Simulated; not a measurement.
# SnMo: from a guess to a relaxed structure

Where does this trial cell of SnMo go when cell and atoms are let free?

Computed with an electronic-structure code (DFT PBE, scalar-relativistic, plane waves, PAW, unless a step's input says otherwise).

**1. The system as given**

It takes space group Fm-3m (No. 225, cubic). Conventional cell: a = 5.973 Å, b = 5.973 Å, c = 5.973 Å, α = 90.00°, β = 90.00°, γ = 90.00°. Around Sn (site symmetry m-3m) lie 6 Mo at 2.99 Å. Around Mo (site symmetry m-3m) lie 6 Sn at 2.99 Å.

Structure file:

```
CELL_PARAMETERS angstrom
0.00000 2.98669 2.98669
2.98669 0.00000 2.98669
2.98669 2.98669 0.00000
ATOMIC_POSITIONS crystal
Sn 0.00000 0.00000 0.00000
Mo 0.50000 0.50000 0.50000
```

A structure generator made this guess: species swapped into a database cell of LaSb (Fm-3m, No. 225), with Sn on the La sites and Mo on the Sb sites. The dimensions are guesses.

**2. Probe: one point on a coarse mesh**

Input file input.yaml:

```yaml
crystal:
  lattice:
    - [0.0, 2.98669372, 2.98669372]
    - [2.98669372, 0.0, 2.98669372]
    - [2.98669372, 2.98669372, 0.0]
  atoms:
    - { symbol: Sn, position: [0.0, 0.0, 0.0] }
    - { symbol: Mo, position: [0.5, 0.5, 0.5] }
basis:
  ecutwfc: 420
kpoints:
  mp_grid: { grid: [6, 6, 6] }
hamiltonian:
  xc: pbe
scf:
  occupations: { method: gaussian, width: 0.1 }
  lower_state_search: "off"
output:
  forces: true
  stress: true
  eigenvalues: true
```

Started as:

```console
$ dft run input.yaml --threads 1 --pin off --max-ram 2560MiB --backend cpu --events-out ev --progress --plain --runs-dir out
```

The log of the run, cut to the lines that bear on the results:

```text
Warning: RAYON_NUM_THREADS=1 ignored (pool sized by the plan → 1); use --threads N
[...]
Pseudopotentials: kind: paw
Pseudopotential: Sn, paw, valence charge 14, recommended cutoff 420 eV (normal), Sn.paw
Pseudopotential: Mo, paw, valence charge 14, recommended cutoff 420 eV (normal), Mo.paw
Functional definition: PBE
[...]
Crystal: 2 atoms, lattice volume = 53.285 Å³
Basis set: ecut = 420 eV, 1037 PW (Γ), exchange–correlation on 60×60×60 points (8 copies of the dense FFT grid, shifted against one another)
Bands: 18, of which v1, the nominal top of the filled ones, is band 14 counted from 1 (13 counted from 0)
Symmetry: 48 space group operations
Space group: Fm-3m (ITA 225), of the structure as read, at distance tolerance 3.8e-5 Å
k-points: 16 of 216
[...]
SCF iter   1: F=—  HF=-10977.678103 eV  |F-HF|=—  |Δ(HF+E_count)|=         —  Δρ=2.40e-3  dr2=1.84e-3  ethr=1.77e-3  ⟨swp⟩=5.6  Hψ=1324  notcnv=0
[...]
SCF iter   6: F=-10977.679736 eV  HF=-10977.679736 eV  |F-HF|=3.33e-10  |Δ(HF+E_count)|=   5.43e-8  Δρ=9.74e-7  dr2=5.44e-10  ethr=6.12e-11  ⟨swp⟩=2.2  Hψ=961  notcnv=0
[...]
SCF converged after 6 iterations
Free energy (F): -10977.679736 eV
[...]
E sigma→0 (E₀):  -10977.667247 eV
Entropy (-TS):   -0.024980 eV (-12.490 meV/atom)
Fermi energy:    10.727451 eV
[...]
--- Forces (eV/Å), atoms counted from 1 ---
  atom   1  Sn    -0.00000000     0.00000000    -0.00000000
  atom   2  Mo     0.00000000    -0.00000000     0.00000000
[...]
--- Stress (GPa, compression-positive) ---
      -16.347608       0.000000       0.000000
        0.000000     -16.347608       0.000000
        0.000000      -0.000000     -16.347608
  P = ⅓ Tr σ = -16.3476 GPa (-163.476 kbar)
--- Band table (eV; the first three rows and the last of 16) ---
  k-point 0: bands = ["-50.2989", "-24.3610", "-24.3610", "-24.3610", "-10.2863", "-10.2863", "-10.2404", "-10.2404", "-10.2404", "1.8827", "10.0171", "10.0171", "10.0171", "10.2754", "10.2754", "13.3321", "13.3321", "13.3321"]
[...]
```

Run time: 1.1 s. Hardware: 1 thread of Arm Neoverse V1, shared host; peak memory 0.3 GiB.

The probe gives pressure -16.3 GPa, largest force 0.00 eV/Å, gap on this mesh none (metal). A guess like this is first relaxed loosely on the coarse mesh.

**3. Coarse relaxation**

Edit input.yaml of step 2 so:

```diff
@@ -21 +21,6 @@
   eigenvalues: true
+relax:
+  adjacent_minimum: "off"
+  f_tol: 0.04
+  max_steps: 70
+  cell: { stress_tol: 0.4 }
```

Started as:

```console
$ dft run input.yaml --threads 1 --pin off --max-ram 2560MiB --backend cpu --events-out ev --progress --plain --runs-dir out
```

The log of the run:

```text
Warning: RAYON_NUM_THREADS=1 ignored (pool sized by the plan → 1); use --threads N
Engine: dft, aarch64-unknown-linux-gnu
[... 4 set-up lines as earlier in the session ...]
  parameter kappa = 0.804
  parameter beta = 0.06672455060314922
  exchange = pbe_x(kappa = kappa, mu = beta*pi^2/3)
  correlation = pbe_c(beta = beta)
Crystal: 2 atoms, lattice volume = 53.285 Å³
Basis set: ecut = 420 eV, 1037 PW (Γ), exchange–correlation on 60×60×60 points (8 copies of the dense FFT grid, shifted against one another)
Bands: 18, of which v1, the nominal top of the filled ones, is band 14 counted from 1 (13 counted from 0)
[... 2 set-up lines as earlier in the session ...]
k-points: 16 of 216
Non-local potential: Sn, projectors of the file, l = 0: 2, l = 1: 2, l = 2: 2, l = 3: 2
Non-local potential: Mo, projectors of the file, l = 0: 3, l = 1: 2, l = 2: 2, l = 3: 1
PAW form: soft (Blöchl's): semilocal exchange-correlation on the pseudo side does not see the compensation charge
PAW one-centre angular grid: Sn, 590 points (default); XC on 64 Gauss nodes
PAW one-centre angular grid: Mo, 590 points (default); XC on 64 Gauss nodes
Initial density: superposition of atomic densities (neutral atoms: chi_scale 0, normalization atom), corrected by the library's trained network
Initial wavefunctions: pseudopotential atomic-orbital guess
Functional: x = pbe(κ = 0.804, μ = 0.2195149727645171), c = pbe(β = 0.06672455060314922)
SCF iter   1: F=—  HF=-10977.678103 eV  |F-HF|=—  |Δ(HF+E_count)|=         —  Δρ=2.40e-3  dr2=1.84e-3  ethr=1.77e-3  ⟨swp⟩=5.6  Hψ=1324  notcnv=0
preconditioner: auto → none  [insulator: Δε(μ)=0.115 eV  Ē_g=13.494 eV  σ=0.100 eV  W_gap=0.50  n_scr=14 (ndim 8)  ℏωp=22.7 eV  f_vac=0.000  D(μ)=5.00/eV (n_scr^D=58)  ε∞_Penn≈3.8]
SCF iter   2: F=—  HF=-10977.679353 eV  |F-HF|=—  |Δ(HF+E_count)|=   1.25e-3  Δρ=1.12e-3  dr2=3.41e-4  ethr=6.58e-6  ⟨swp⟩=3.1  Hψ=617  notcnv=0
SCF iter   3: F=—  HF=-10977.679732 eV  |F-HF|=—  |Δ(HF+E_count)|=   3.78e-4  Δρ=1.78e-4  dr2=1.13e-5  ethr=1.22e-6  ⟨swp⟩=2.0  Hψ=364  notcnv=0
SCF iter   4: F=—  HF=-10977.679736 eV  |F-HF|=—  |Δ(HF+E_count)|=   4.39e-6  Δρ=2.99e-5  dr2=2.00e-7  ethr=4.02e-8  ⟨swp⟩=2.0  Hψ=452  notcnv=0
iter 5 did not close the SCF: its close was put off for the readings that it lacked (scf_convergence_deferred on its scf_iter line)
SCF iter   5: F=-10977.679736 eV  HF=-10977.679736 eV  |F-HF|=4.92e-8  |Δ(HF+E_count)|=   3.87e-7  Δρ=9.48e-6  dr2=1.71e-8  ethr=7.14e-10  ⟨swp⟩=2.0  Hψ=453  notcnv=0
SCF iter   6: F=-10977.679736 eV  HF=-10977.679736 eV  |F-HF|=3.33e-10  |Δ(HF+E_count)|=   5.43e-8  Δρ=9.74e-7  dr2=5.44e-10  ethr=6.12e-11  ⟨swp⟩=2.2  Hψ=961  notcnv=0
SCF 1 converged in 6 iterations: F = -10977.679736 eV  dr2 = 5.44e-10
relax step   1: F+E_penalty+E_count = -10977.67973644 eV  Δ(F+E_penalty+E_count) = +0.000e0 eV  max|allowed force component| = 3.471e-29 eV/Å  Δτ_max = 0.0000 Å  P = -16.348 GPa  Ω = 53.285 Å³  (6 SCF iters, dr2 threshold 1.00e-7 eV, accepted)
Crystal: 2 atoms, lattice volume = 45.865 Å³
Basis set: ecut = 420 eV, 893 PW (Γ), exchange–correlation on 60×60×60 points (8 copies of the dense FFT grid, shifted against one another)
Initial density: handed on by an earlier stage of this run
Initial wavefunctions: those handed on with the density
iter 1 solved again at ethr=1.21e-4 eV; its pass at ethr=3.10e-3 eV (dr2=3.39e-2 eV) is discarded
SCF iter   1: F=—  HF=-10978.295611 eV  |F-HF|=—  |Δ(HF+E_count)|=         —  Δρ=6.65e-3  dr2=3.43e-2  ethr=1.21e-4  ⟨swp⟩=1.0  Hψ=1666  notcnv=0
preconditioner: auto → Kerker (q_TF=auto, 2.513 Å⁻¹)  [metal: Δε(μ)=0.043 eV  Ē_g=14.134 eV  σ=0.100 eV  W_gap=0.24  n_scr=14 (ndim 8)  ℏωp=24.5 eV  f_vac=0.000  D(μ)=4.13/eV (n_scr^D=58)]
SCF iter   2: F=—  HF=-10978.289921 eV  |F-HF|=—  |Δ(HF+E_count)|=   5.69e-3  Δρ=2.34e-3  dr2=1.63e-3  ethr=1.21e-4  ⟨swp⟩=2.0  Hψ=347  notcnv=0
SCF iter   3: F=—  HF=-10978.290180 eV  |F-HF|=—  |Δ(HF+E_count)|=   2.59e-4  Δρ=1.23e-3  dr2=3.73e-4  ethr=5.84e-6  ⟨swp⟩=1.4  Hψ=296  notcnv=0
SCF iter   4: F=—  HF=-10978.290303 eV  |F-HF|=—  |Δ(HF+E_count)|=   1.23e-4  Δρ=1.26e-4  dr2=5.38e-6  ethr=1.33e-6  ⟨swp⟩=2.6  Hψ=476  notcnv=0
SCF iter   5: F=—  HF=-10978.290310 eV  |F-HF|=—  |Δ(HF+E_count)|=   7.04e-6  Δρ=2.64e-5  dr2=2.97e-7  ethr=1.92e-8  ⟨swp⟩=2.8  Hψ=525  notcnv=0
SCF iter   6: F=-10978.290310 eV  HF=-10978.290310 eV  |F-HF|=1.44e-8  |Δ(HF+E_count)|=   2.15e-8  Δρ=7.63e-6  dr2=3.88e-8  ethr=7.14e-10  ⟨swp⟩=6.1  Hψ=1149  notcnv=0
SCF 2 converged in 6 iterations: F = -10978.290310 eV  dr2 = 3.88e-8
relax step   2: F+E_penalty+E_count = -10978.29031026 eV  Δ(F+E_penalty+E_count) = -6.106e-1 eV  max|allowed force component| = 8.756e-29 eV/Å  Δτ_max = 0.0000 Å  P = -8.554 GPa  Ω = 45.865 Å³  energy of the carried Pulay correction = +1.461e-3 eV  (6 SCF iters, dr2 threshold 2.00e-7 eV, accepted)
Crystal: 2 atoms, lattice volume = 39.813 Å³
Basis set: ecut = 420 eV, 749 PW (Γ), exchange–correlation on 60×60×60 points (8 copies of the dense FFT grid, shifted against one another)
iter 1 solved again at ethr=2.47e-5 eV; its pass at ethr=3.10e-3 eV (dr2=6.91e-3 eV) is discarded
SCF iter   1: F=—  HF=-10978.352753 eV  |F-HF|=—  |Δ(HF+E_count)|=         —  Δρ=4.10e-3  dr2=7.03e-3  ethr=2.47e-5  ⟨swp⟩=2.0  Hψ=1873  notcnv=0
preconditioner: auto → Kerker (q_TF=auto, 2.573 Å⁻¹)  [metal: Δε(μ)=0.047 eV  Ē_g=14.788 eV  σ=0.100 eV  W_gap=0.26  n_scr=14 (ndim 8)  ℏωp=26.3 eV  f_vac=0.000  D(μ)=3.60/eV (n_scr^D=58)]
SCF iter   2: F=—  HF=-10978.352144 eV  |F-HF|=—  |Δ(HF+E_count)|=   6.09e-4  Δρ=2.16e-3  dr2=1.08e-3  ethr=2.47e-5  ⟨swp⟩=1.9  Hψ=334  notcnv=0
SCF iter   3: F=—  HF=-10978.352386 eV  |F-HF|=—  |Δ(HF+E_count)|=   2.42e-4  Δρ=8.06e-4  dr2=1.61e-4  ethr=3.86e-6  ⟨swp⟩=1.2  Hψ=292  notcnv=0
SCF iter   4: F=—  HF=-10978.352411 eV  |F-HF|=—  |Δ(HF+E_count)|=   2.53e-5  Δρ=9.35e-5  dr2=2.86e-6  ethr=5.74e-7  ⟨swp⟩=2.6  Hψ=367  notcnv=0
SCF iter   5: F=-10978.352412 eV  HF=-10978.352412 eV  |F-HF|=1.48e-7  |Δ(HF+E_count)|=   8.72e-7  Δρ=2.35e-5  dr2=1.64e-7  ethr=7.14e-10  ⟨swp⟩=4.7  Hψ=1508  notcnv=0
SCF 3 converged in 5 iterations: F = -10978.352412 eV  dr2 = 1.64e-7
relax step   3: F+E_penalty+E_count = -10978.35241199 eV  Δ(F+E_penalty+E_count) = -6.210e-2 eV  max|allowed force component| = 2.209e-29 eV/Å  Δτ_max = 0.0000 Å  P = +7.488 GPa  Ω = 39.813 Å³  energy of the carried Pulay correction = +2.826e-3 eV  (5 SCF iters, dr2 threshold 2.00e-7 eV, accepted)
Crystal: 2 atoms, lattice volume = 42.426 Å³
Basis set: ecut = 420 eV, 869 PW (Γ), exchange–correlation on 60×60×60 points (8 copies of the dense FFT grid, shifted against one another)
iter 1 solved again at ethr=3.64e-6 eV; its pass at ethr=3.10e-3 eV (dr2=1.02e-3 eV) is discarded
SCF iter   1: F=—  HF=-10978.400232 eV  |F-HF|=—  |Δ(HF+E_count)|=         —  Δρ=1.66e-3  dr2=1.02e-3  ethr=3.64e-6  ⟨swp⟩=1.6  Hψ=1911  notcnv=0
preconditioner: auto → Kerker (q_TF=auto, 2.546 Å⁻¹)  [metal: Δε(μ)=0.053 eV  Ē_g=14.471 eV  σ=0.100 eV  W_gap=0.28  n_scr=14 (ndim 8)  ℏωp=25.5 eV  f_vac=0.000  D(μ)=3.70/eV (n_scr^D=58)]
SCF iter   2: F=—  HF=-10978.400246 eV  |F-HF|=—  |Δ(HF+E_count)|=   1.38e-5  Δρ=9.70e-4  dr2=2.31e-4  ethr=3.63e-6  ⟨swp⟩=1.9  Hψ=322  notcnv=0
SCF iter   3: F=—  HF=-10978.400315 eV  |F-HF|=—  |Δ(HF+E_count)|=   6.91e-5  Δρ=3.12e-4  dr2=3.54e-5  ethr=8.26e-7  ⟨swp⟩=1.4  Hψ=316  notcnv=0
SCF iter   4: F=—  HF=-10978.400317 eV  |F-HF|=—  |Δ(HF+E_count)|=   1.80e-6  Δρ=4.44e-5  dr2=6.30e-7  ethr=1.26e-7  ⟨swp⟩=2.0  Hψ=346  notcnv=0
SCF iter   5: F=-10978.400317 eV  HF=-10978.400317 eV  |F-HF|=6.26e-9  |Δ(HF+E_count)|=   2.53e-7  Δρ=8.20e-6  dr2=2.07e-8  ethr=7.14e-10  ⟨swp⟩=6.2  Hψ=1262  notcnv=0
SCF 4 converged in 5 iterations: F = -10978.400317 eV  dr2 = 2.07e-8
relax step   4: F+E_penalty+E_count = -10978.40031691 eV  Δ(F+E_penalty+E_count) = -4.790e-2 eV  max|allowed force component| = 2.577e-29 eV/Å  Δτ_max = 0.0000 Å  P = -1.045 GPa  Ω = 42.426 Å³  energy of the carried Pulay correction = +2.215e-3 eV  (5 SCF iters, dr2 threshold 2.00e-7 eV, accepted)
Crystal: 2 atoms, lattice volume = 42.056 Å³
iter 1 solved again at ethr=2.20e-7 eV; its pass at ethr=3.10e-3 eV (dr2=6.16e-5 eV) is discarded
SCF iter   1: F=—  HF=-10978.401630 eV  |F-HF|=—  |Δ(HF+E_count)|=         —  Δρ=2.51e-4  dr2=2.77e-5  ethr=2.20e-7  ⟨swp⟩=3.2  Hψ=1817  notcnv=0
preconditioner: auto → Kerker (q_TF=auto, 2.549 Å⁻¹)  [metal: Δε(μ)=0.050 eV  Ē_g=14.510 eV  σ=0.100 eV  W_gap=0.27  n_scr=14 (ndim 8)  ℏωp=25.6 eV  f_vac=0.000  D(μ)=3.69/eV (n_scr^D=58)]
SCF iter   2: F=—  HF=-10978.401628 eV  |F-HF|=—  |Δ(HF+E_count)|=   1.97e-6  Δρ=1.36e-4  dr2=4.46e-6  ethr=9.89e-8  ⟨swp⟩=1.9  Hψ=329  notcnv=0
SCF iter   3: F=—  HF=-10978.401629 eV  |F-HF|=—  |Δ(HF+E_count)|=   1.22e-6  Δρ=5.10e-5  dr2=7.23e-7  ethr=1.59e-8  ⟨swp⟩=1.0  Hψ=288  notcnv=0
SCF iter   4: F=-10978.401629 eV  HF=-10978.401629 eV  |F-HF|=3.42e-9  |Δ(HF+E_count)|=   1.43e-7  Δρ=6.08e-6  dr2=1.08e-8  ethr=7.14e-10  ⟨swp⟩=5.8  Hψ=1228  notcnv=0
SCF 5 converged in 4 iterations: F = -10978.401629 eV  dr2 = 1.08e-8
relax step   5: F+E_penalty+E_count = -10978.40162909 eV  Δ(F+E_penalty+E_count) = -1.312e-3 eV  max|allowed force component| = 5.364e-29 eV/Å  Δτ_max = 0.0000 Å  P = -0.009 GPa  Ω = 42.056 Å³  energy of the carried Pulay correction = +2.300e-3 eV  (4 SCF iters, dr2 threshold 2.00e-7 eV, accepted)
Basis set: ecut = 420 eV, 869 PW (Γ), exchange–correlation on 54×54×54 points (8 copies of the dense FFT grid, shifted against one another)
Initial wavefunctions: pseudopotential atomic-orbital guess (no wavefunctions were taken with the density)
iter 1 solved again at ethr=1.42e-8 eV; its pass at ethr=3.10e-3 eV (dr2=3.98e-6 eV) is discarded
SCF iter   1: F=—  HF=-10978.399549 eV  |F-HF|=—  |Δ(HF+E_count)|=         —  Δρ=2.63e-4  dr2=3.78e-6  ethr=1.42e-8  ⟨swp⟩=3.9  Hψ=2311  notcnv=0
preconditioner: auto → Kerker (q_TF=auto, 2.549 Å⁻¹)  [metal: Δε(μ)=0.051 eV  Ē_g=14.510 eV  σ=0.100 eV  W_gap=0.27  n_scr=14 (ndim 8)  ℏωp=25.6 eV  f_vac=0.000  D(μ)=3.68/eV (n_scr^D=58)]
SCF iter   2: F=—  HF=-10978.399552 eV  |F-HF|=—  |Δ(HF+E_count)|=   3.17e-6  Δρ=1.37e-4  dr2=1.02e-6  ethr=1.35e-8  ⟨swp⟩=2.0  Hψ=368  notcnv=0
SCF iter   3: F=—  HF=-10978.399554 eV  |F-HF|=—  |Δ(HF+E_count)|=   1.25e-6  Δρ=1.99e-5  dr2=3.80e-8  ethr=3.64e-9  ⟨swp⟩=2.0  Hψ=509  notcnv=0
SCF iter   4: F=—  HF=-10978.399554 eV  |F-HF|=—  |Δ(HF+E_count)|=   3.79e-8  Δρ=2.25e-6  dr2=1.59e-9  ethr=1.36e-10  ⟨swp⟩=2.1  Hψ=385  notcnv=0
SCF iter   5: F=-10978.399554 eV  HF=-10978.399554 eV  |F-HF|=1.67e-10  |Δ(HF+E_count)|=  4.75e-10  Δρ=5.90e-7  dr2=2.08e-10  ethr=4.57e-12  ⟨swp⟩=4.9  Hψ=1001  notcnv=0
SCF 6 converged in 5 iterations: F = -10978.399554 eV  dr2 = 2.08e-10
relax step   6: F+E_penalty+E_count = -10978.39955367 eV  Δ(F+E_penalty+E_count) = +2.075e-3 eV  max|allowed force component| = 9.210e-29 eV/Å  Δτ_max = 0.0000 Å  P = -0.020 GPa  Ω = 42.056 Å³  stress off target by 2.04e-2 GPa  SCF on the basis re-selected at this cell (its energy is not comparable with the rows above)  (5 SCF iters)
basis re-selected at this cell: Δ(F+E_penalty+E_count) = +2.075e-3 eV, ΔP = -0.011 GPa vs the last step (what re-selecting the basis moved, of the pressure what is left beyond the Pulay correction that the steps carried, after the strain that the cell walked since its last selection, with what the two solves' SCF thresholds leave and, on support functions, any second-order correction that the steps lacked; it is no measure of the basis error at this ecutwfc). The dense FFT grid was sized anew with the basis: this SCF ran on 27×27×27 points, the steps before it on 30×30×30, so part of this shift can come from that change (see relax.cell in the input reference). This SCF's stress stands 2.04e-2 GPa from its target on what of the cell is left free (relax.cell.stress_tol is 4.00e-1 GPa) and its largest allowed force component is 9.21e-29 eV/Å (relax.f_tol is 4.00e-2 eV/Å): within both
SCF converged after 5 iterations
Free energy (F): -10978.399554 eV
Harris-Foulkes:  -10978.399554 eV  (|F-HF|=1.67e-10)
Internal energy: -10978.381141 eV  (E = F + TS)
E sigma→0 (E₀):  -10978.390347 eV
Entropy (-TS):   -0.018413 eV (-9.206 meV/atom)
Fermi energy:    14.634469 eV
--- Per-component energies (eV) ---
  E_band       = -165.839484
  E_kinetic    = 629.672877
  E_local      = -1748.701537  (includes V_loc(G=0)·N_el)
  E_nonlocal   = 113.951666
  E_hartree    = 833.348994
  E_xc         = -564.510045
  E_vxc        = -323.312841  (∫ρ·V_xc dr)
  E_paw        = -7340.923999  (= ΣΔE_a)
  E_vpaw       = -504.148251  (= ΣTr[D̂ρ^β])
  E_aug_tail   = 0.000050  (compensation charges beyond the density's cutoff)
  E_ewald      = -2901.219147
  E_smearing   = -0.018413  (= −TS)
  E_closure    = 0.000000  (closes the sum)
  Σ components = -10978.399554   (vs F -10978.399554, Δ=0.00e0)
--- Forces (eV/Å), atoms counted from 1 ---
  atom   1  Sn     0.00000000     0.00000000     0.00000000
  atom   2  Mo     0.00000000     0.00000000    -0.00000000
  max |Σ_I F_I| component: 1.86e-28 eV/Å
--- Stress (GPa, compression-positive) ---
       -0.020401       0.000000      -0.000000
        0.000000      -0.020401       0.000000
       -0.000000       0.000000      -0.020401
  P = ⅓ Tr σ = -0.0204 GPa (-0.204 kbar)
--- Band table (eV; the first three rows and the last of 16) ---
  k-point 0: bands = ["-46.2401", "-20.3510", "-20.3510", "-20.3510", "-6.5434", "-6.5434", "-6.4515", "-6.4515", "-6.4515", "4.4877", "13.5830", "13.5830", "13.5830", "14.1170", "14.1170", "17.9816", "17.9816", "17.9816"]
  k-point 1: bands = ["-46.2393", "-20.3652", "-20.3548", "-20.3548", "-6.5282", "-6.5282", "-6.4471", "-6.4427", "-6.4427", "4.9394", "12.9042", "13.2376", "13.2376", "13.9414", "13.9414", "16.8010", "19.1208", "19.1208"]
  k-point 2: bands = ["-46.2377", "-20.3935", "-20.3623", "-20.3623", "-6.4988", "-6.4988", "-6.4382", "-6.4238", "-6.4238", "6.2034", "10.9958", "12.2886", "12.2886", "14.4410", "14.4410", "15.8059", "20.7635", "20.9872"]
  k-point 15: bands = ["-46.2362", "-20.3921", "-20.3781", "-20.3759", "-6.5325", "-6.4971", "-6.4530", "-6.4110", "-6.3920", "7.2437", "11.3861", "11.8751", "12.3519", "15.2397", "15.3507", "15.4275", "15.8692", "16.9682"]
--- Relaxed structure (5 steps of the walk, 5 accepted, 1 SCFs on fresh bases) ---
  F+E_penalty+E_count = -10978.39955367 eV   max|allowed force component| = 9.210e-29 eV/Å   (the final SCF, on the basis selected at the relaxed cell)
  cell:  # Å, volume = 42.0559 Å³
    - [1.0246732830003677e-33, 2.7601469748427157, 2.760146974842715]
    - [2.7601469748427157, 2.9059544930279558e-34, 2.760146974842715]
    - [2.7601469748427157, 2.7601469748427157, -9.314718734517362e-34]
  atoms:
    - { symbol: Sn, position: [-1.276239449219816e-35, 1.2762394491985563e-35, 1.8136034278337214e-35] }
    - { symbol: Mo, position: [0.49999999999999994, 0.49999999999999994, 0.5] }
```

It took 6.7 s on 1 thread of Arm Neoverse V1, shared host; peak memory 0.31 GiB.

The steps of the relaxation:

```
step  E - E(step 1) (eV/cell)  largest force component (eV/Å)  pressure (GPa)  volume (Å³)
   1                   0.0000                          0.0000          -16.35        53.28
   2                  -0.6106                          0.0000           -8.55        45.87
   3                  -0.6727                          0.0000            7.49        39.81
   4                  -0.7206                          0.0000           -1.04        42.43
   5                  -0.7219                          0.0000           -0.01        42.06
   6                  -0.7198                          0.0000           -0.02        42.06
```

Step 1 is the start. Step 6 repeats the geometry before it on a plane-wave basis chosen anew for that cell, so its energy need not be comparable with the rows above.

Lengths and angles in the start's conventional setting:

|  | before | after | change |
| --- | --- | --- | --- |
| a (Å) | 5.973 | 5.520 | -7.6 % |
| b (Å) | 5.973 | 5.520 | -7.6 % |
| c (Å) | 5.973 | 5.520 | -7.6 % |
| volume (Å³/atom) | 26.64 | 21.03 | -21.1 % |
| shortest distance (Å) | 2.987 | 2.760 | -7.6 % |
| space group (0.01 Å) | Fm-3m | Fm-3m | same |

The run keeps the 48 symmetry operations of the start, so it could not have lowered the symmetry.

**4. Spin check on a coarse mesh**

Input file input.yaml:

```yaml
crystal:
  lattice:
    - [0.0, 2.7601469748, 2.7601469748]
    - [2.7601469748, 0.0, 2.7601469748]
    - [2.7601469748, 2.7601469748, 0.0]
  atoms:
    - { symbol: Sn, position: [0.0, 0.0, 0.0] }
    - { symbol: Mo, position: [0.5, 0.5, 0.5], spin: 1.0 }
basis:
  ecutwfc: 420
kpoints:
  mp_grid: { grid: [6, 6, 6] }
hamiltonian:
  xc: pbe
scf:
  occupations: { method: gaussian, width: 0.1 }
  lower_state_search: "off"
output:
  forces: true
  stress: true
  eigenvalues: true
  populations: true
magnetization:
  spin_polarized: true
```

Started as:

```console
$ dft run input.yaml --threads 1 --pin off --max-ram 2560MiB --backend cpu --events-out ev --progress --plain --runs-dir out
```

The log of the run, cut to the lines that bear on the results:

```text
[...]
SCF converged after 14 iterations
Magnetization: 1.3320 μB (14.6660 up, 13.3340 down)
Absolute magnetization: 1.4489 μB (∫|ρ↑−ρ↓|, with the PAW one-centre terms)
Spin contamination: 0.0187 ħ² per cell (⟨S²⟩ above its minimum at these occupations)
Per-site moments (μB) at R_I (Å): [(-0.03658638151743695, 1.1385606271050002), (1.1549285624205605, 1.1385606271050002)]
Free energy (F): -10978.457325 eV
[...]
E sigma→0 (E₀):  -10978.451339 eV
Entropy (-TS):   -0.011972 eV (-5.986 meV/atom)
Fermi energy:    14.653349 eV
[...]
--- Forces (eV/Å), atoms counted from 1 ---
  atom   1  Sn    -0.00000000     0.00000000    -0.00000000
  atom   2  Mo     0.00000000     0.00000000    -0.00000000
[...]
--- Stress (GPa, compression-positive) ---
        1.557901      -0.000000      -0.000000
       -0.000000       1.557901       0.000000
       -0.000000       0.000000       1.557901
  P = ⅓ Tr σ = 1.5579 GPa (15.579 kbar)
--- Band table (eV; the first three rows and the last of 32) ---
  k-point 0 ↑: bands = ["-46.5043", "-20.6680", "-20.6680", "-20.6680", "-6.5641", "-6.5641", "-6.4695", "-6.4695", "-6.4695", "4.4435", "13.2061", "13.2061", "13.2061", "13.8536", "13.8536", "17.9746", "17.9746", "17.9746", "22.0258"]
[...]
--- Löwdin populations: 2 sites ---
  site symbol       q [e]    m [muB]
     0     Sn     13.9505    -0.1251
     1     Mo     13.9823     1.4537
  spilling = 0.002399 (of n_electrons = 28.000000)
```

Run time: 3 s. Hardware: 1 thread of Arm Neoverse V1, shared host; peak memory 0.29 GiB.

Site by site:

| atom | moment in the atom's sphere (μB) | Löwdin electrons |
| --- | --- | --- |
| Sn1 | -0.04 | 13.95 |
| Mo2 | 1.15 | 13.98 |

The same cell is solved with trial moments on Mo. The largest site moment that stays is 1.15 μB and the cell's total 1.33 μB. The workflow keeps spin only above 0.25 μB on a site, so spin is kept from here on.

[end of part 1 of 2]
